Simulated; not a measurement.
**Hf: stress in a strained cell**

Hf is deformed so: equal xx and yy strain of +1 %. What stress and forces result, by LAPW, PAW and all-electron datasets made for the crystal?

Method: DFT PBE, scalar-relativistic.

**1. Starting point**

The structure is cubic, space group Fm-3m (No. 225). Conventional cell: a = 4.440 Å, b = 4.440 Å, c = 4.440 Å, α = 90.00°, β = 90.00°, γ = 90.00°. Hf (site symmetry m-3m) is surrounded by 12 Hf at 3.14 Å.

Structure file:

```cif
data_structure
_symmetry_space_group_name_H-M 'Fm-3m'
_symmetry_Int_Tables_number 225
_cell_length_a 4.4400
_cell_length_b 4.4400
_cell_length_c 4.4400
_cell_angle_alpha 90.000
_cell_angle_beta 90.000
_cell_angle_gamma 90.000
_cell_volume 87.53
loop_
_atom_site_label
_atom_site_type_symbol
_atom_site_symmetry_multiplicity
_atom_site_Wyckoff_symbol
_atom_site_fract_x
_atom_site_fract_y
_atom_site_fract_z
_atom_site_occupancy
Hf1 Hf 4 a 0.00000 0.00000 0.00000 1
```

The file gives the conventional cell by its symmetry; the runs use the cell typed in the input.

**2. After the deformation**

Space group Fm-3m before, I4/mmm after.

**3. All-electron LAPW**

Input file input.yaml:

```yaml
crystal:
  lattice:
    - [0.0, 2.2422, 2.22]
    - [2.2422, 0.0, 2.22]
    - [2.2422, 2.2422, 0.0]
  atoms:
    - { symbol: Hf, position: [0.0, 0.0, 0.0] }
kpoints:
  mp_grid: { grid: [13, 13, 13] }
  band_path:
    path:
      - [0.0, 0.0, 0.0]
      - [0.0, 0.5, 0.5]
      - [0.25, 0.75, 0.5]
      - [0.0, 0.5, 0.0]
      - [0.0, 0.0, 0.0]
      - [0.5, 0.5, 0.0]
      - [0.3775125, 0.6224875, 0.0]
      - [-0.3775125, 0.3775125, 0.0]
      - [0.0, 0.0, 0.0]
    npoints: 5
scf:
  occupations: { method: fermi_dirac, width: 0.03 }
hamiltonian:
  xc: pbe
  pseudopotentials: { kind: all_electron, lapw: { basis_error: 0.001 } }
output:
  forces: true
  stress: true
  eigenvalues: true
```

Command:

```
$ dft run input.yaml --threads 1 --pin off --max-ram 3072MiB --backend cpu --events-out ev --progress --plain --runs-dir out
```

Log, cut to the lines that bear on the results:

```text
LAPW: plane waves up to 7.396 Å⁻¹, error target 1.0e-3 eV per atom; small_component_spin mean_spin; Hf in spheres of 1.578 Å, 36 of its electrons in bands, Dirac shells []
[...]
Pseudopotentials: kind: all_electron
Pseudopotential: Hf, LAPW, valence charge 36, Koelling and Harmon's equation, gaussian nucleus
Functional definition: PBE
[...]
Crystal: 1 atoms, lattice volume = 22.322 Å³
Basis set: ecut = 208.39099501673687 eV, 169 PW (Γ), exchange–correlation at level 2
Bands: 22, of which v1, the nominal top of the filled ones, is band 18 counted from 1 (17 counted from 0)
Symmetry: 16 space group operations
Space group: I4/mmm (ITA 139), of the structure as read, at distance tolerance 2.8e-5 Å
k-points: 196 of 2197
[...]
SCF iter   1: F=—  HF=-410250.272009 eV  |F-HF|=—  |Δ(HF+E_count)|=         —  Δρ=1.88e-2  dr2=5.62e-2  ethr=1.55e-4  ⟨swp⟩=2.8  Hψ=27502  notcnv=0
[...]
SCF iter   8: F=-410250.175505 eV  HF=-410250.175505 eV  |F-HF|=1.76e-8  |Δ(HF+E_count)|=   3.68e-8  Δρ=1.30e-5  dr2=3.73e-8  ethr=3.50e-9  ⟨swp⟩=2.0  Hψ=12968  notcnv=0
[...]
NSCF: frozen V_eff on 41 k-points
SCF converged after 8 iterations
Free energy (F): -410250.175505 eV
[...]
E sigma→0 (E₀):  -410250.173330 eV
Entropy (-TS):   -0.004350 eV (-4.350 meV/atom)
Fermi energy:    20.078182 eV
[...]
--- Forces (eV/Å), atoms counted from 1 ---
  atom   1  Hf    -0.00000000     0.00000000     0.00000000
[...]
--- Stress (GPa, compression-positive) ---
        0.988933      -0.000000      -0.000000
       -0.000000       0.988933       0.000000
       -0.000000       0.000000       1.167628
  P = ⅓ Tr σ = 1.0485 GPa (10.485 kbar)
--- Band table (eV; the first three rows and the last of 196) ---
  k-point 0: bands = ["-181.0459", "-181.0446", "-181.0325", "-181.0325", "-181.0311", "-41.6248", "-9.8953", "-9.8949", "-9.8949", "8.4098", "8.4304", "8.4304", "8.4311", "8.5043", "8.5043", "8.5048", "12.8805", "21.4505", "21.4505", "21.5640", "24.2046", "24.3688"]
[...]
```

Wall time 15 s (1 thread of Intel Xeon Platinum 8488C (Sapphire Rapids), shared host); peak memory 0.42 GiB.

In short: pressure 1.05 GPa; no gap.

**4. PAW with frozen cores**

Input file input.yaml:

```yaml
crystal:
  lattice:
    - [0.0, 2.2422, 2.22]
    - [2.2422, 0.0, 2.22]
    - [2.2422, 2.2422, 0.0]
  atoms:
    - { symbol: Hf, position: [0.0, 0.0, 0.0] }
kpoints:
  mp_grid: { grid: [13, 13, 13] }
scf:
  occupations: { method: fermi_dirac, width: 0.03 }
hamiltonian:
  xc: pbe
  pseudopotentials: { kind: paw }
output:
  forces: true
  stress: true
  eigenvalues: true
  efg: { contact_densities: true }
```

Command:

```
$ dft run input.yaml --threads 1 --pin off --max-ram 3072MiB --backend cpu --events-out ev --progress --plain --runs-dir out
```

Log, cut to the lines that bear on the results:

```text
Hf: output.efg is read without spin–orbit coupling, which moves field gradients at and beside such atoms by some per cent and up to a factor of two; PAW files take it under magnetization.noncollinear and magnetization.spin_orbit
[...]
Pseudopotentials: kind: paw
Pseudopotential: Hf, paw, valence charge 26, recommended cutoff 420 eV (normal)
[... 1 set-up line as earlier in the session ...]
[...]
Crystal: 1 atoms, lattice volume = 22.322 Å³
Basis set: ecut = 420 eV, 427 PW (Γ), exchange–correlation on 48×48×48 points (8 copies of the dense FFT grid, shifted against one another)
Bands: 17, of which v1, the nominal top of the filled ones, is band 13 counted from 1 (12 counted from 0)
[... 2 set-up lines as earlier in the session ...]
k-points: 196 of 2197
[...]
SCF converged after 7 iterations
Free energy (F): -15721.292248 eV
[...]
E sigma→0 (E₀):  -15721.290073 eV
Entropy (-TS):   -0.004350 eV (-4.350 meV/atom)
Fermi energy:    19.760386 eV
[...]
--- Forces (eV/Å), atoms counted from 1 ---
  atom   1  Hf     0.00000000    -0.00000000     0.00000000
[...]
--- Stress (GPa, compression-positive) ---
        0.970637      -0.000000       0.000000
       -0.000000       0.970637       0.000000
        0.000000       0.000000       1.149242
  P = ⅓ Tr σ = 1.0302 GPa (10.302 kbar)
--- PAW observables at the nuclei: V_zz in 10²¹ V/m², potentials from the cell's mean, atoms counted from 1 ---
  atom   1  Hf V_zz =    +1.184957   η = 0.0000   by run symmetry: allowed
            electrostatic potential = -14183.587013 V   contact ρ = 7528680.860979 e/Å³
--- Band table (eV; the first three rows and the last of 196) ---
  k-point 0: bands = ["-41.9374", "-10.2114", "-10.2109", "-10.2109", "8.0979", "8.1187", "8.1187", "8.1194", "8.1926", "8.1926", "8.1931", "12.5630", "21.1336", "21.1336", "21.2472", "23.8878", "24.0520"]
[...]
```

It took 4 s on 1 thread of Intel Xeon Platinum 8488C (Sapphire Rapids), shared host; peak memory 0.45 GiB.

Read from it: pressure 1.03 GPa; no gap; Vzz Hf 1.18 (η = 0.00) (10²¹ V/m²).

**5. Datasets made for this crystal**

input.yaml: that of step 4 with these lines changed.

```diff
@@ -13,3 +13,3 @@
   xc: pbe
-  pseudopotentials: { kind: paw }
+  pseudopotentials: { kind: all_electron, datasets: crystal }
 output:
```

Command:

```
$ dft run input.yaml --threads 1 --pin off --max-ram 3072MiB --backend cpu --events-out ev --progress --plain --runs-dir out
```

Log, cut to the lines that bear on the results:

```text
[...]
band count auto-derived: 18 (N_el = 26.0; filled up to band 13; 17 by the electrons, moments and atoms)
Hf: output.efg is read without spin–orbit coupling, which moves field gradients at and beside such atoms by some per cent and up to a factor of two; PAW files take it under magnetization.noncollinear and magnetization.spin_orbit
[...]
[... 1 set-up line as earlier in the session ...]
Pseudopotential: Hf, paw, valence charge 26, recommended cutoff 400 eV (normal), Koelling and Harmon's equation, gaussian nucleus
[... 1 set-up line as earlier in the session ...]
[...]
Crystal: 1 atoms, lattice volume = 22.322 Å³
Basis set: ecut = 400 eV, 411 PW (Γ), exchange–correlation on 48×48×48 points (8 copies of the dense FFT grid, shifted against one another)
Bands: 18, of which v1, the nominal top of the filled ones, is band 13 counted from 1 (12 counted from 0)
[... 1 set-up line as earlier in the session ...]
[...]
Fermi energy:    20.078096 eV
[...]
  The terms above E_closure are by the made datasets' own strengths, without shells solved beside the bands.
--- Forces (eV/Å), atoms counted from 1 ---
  atom   1  Hf     0.00000000    -0.00000000     0.00000000
[...]
--- Stress (GPa, compression-positive) ---
        0.987155      -0.000000      -0.000000
       -0.000000       0.987155       0.000000
       -0.000000       0.000000       1.166051
  P = ⅓ Tr σ = 1.0468 GPa (10.468 kbar)
--- PAW observables at the nuclei: V_zz in 10²¹ V/m², potentials from the cell's mean, atoms counted from 1 ---
  atom   1  Hf V_zz =    +1.178277   η = 0.0000   by run symmetry: allowed
            electrostatic potential = -14183.571246 V   contact ρ = 7525276.677888 e/Å³
--- Band table (eV; the first three rows and the last of 196) ---
  k-point 0: bands = ["-41.6247", "-9.8952", "-9.8949", "-9.8949", "8.4095", "8.4307", "8.4307", "8.4315", "8.5043", "8.5043", "8.5048", "12.8805", "21.4504", "21.4504", "21.5639", "24.2048"]
[...]
```

Run time: 12 s. Hardware: 1 thread of Intel Xeon Platinum 8488C (Sapphire Rapids), shared host; peak memory 0.58 GiB.

Result: pressure 1.05 GPa; no gap; Vzz Hf 1.18 (η = 0.00) (10²¹ V/m²).

**6. Side by side**

Stress (GPa, compression positive):

```
          method    xx    yy    zz    yz    xz    xy
            LAPW  0.99  0.99  1.17  0.00  0.00  0.00
             PAW  0.97  0.97  1.15  0.00  0.00  0.00
crystal datasets  0.99  0.99  1.17  0.00  0.00  0.00
```

| method | pressure (GPa) | Vzz Hf (10²¹ V/m²) | SCF cycles, all passes |
| --- | --- | --- | --- |
| LAPW | 1.05 | – | 8 |
| PAW | 1.03 | 1.18 | 7 |
| crystal datasets | 1.05 | 1.18 | 8 |

**7. Results**

| quantity | value |
| --- | --- |
| pressure | LAPW 1.05, PAW 1.03, crystal datasets 1.05 GPa |
| largest shear or deviatoric stress (LAPW) | 0.12 GPa |

What this shows: The largest part of the stress beyond the pressure is 0.12 GPa in size, in the zz component. No run of the undeformed cell stands beside it, so the pressure holds what the given cell had before the change. PAW: stress within 0.02 GPa of LAPW. Crystal datasets: stress within 0.01 GPa of LAPW. Spin-orbit coupling is left out, though the cell holds Hf; in elements this heavy it can shift bands and gaps by tenths of an eV.
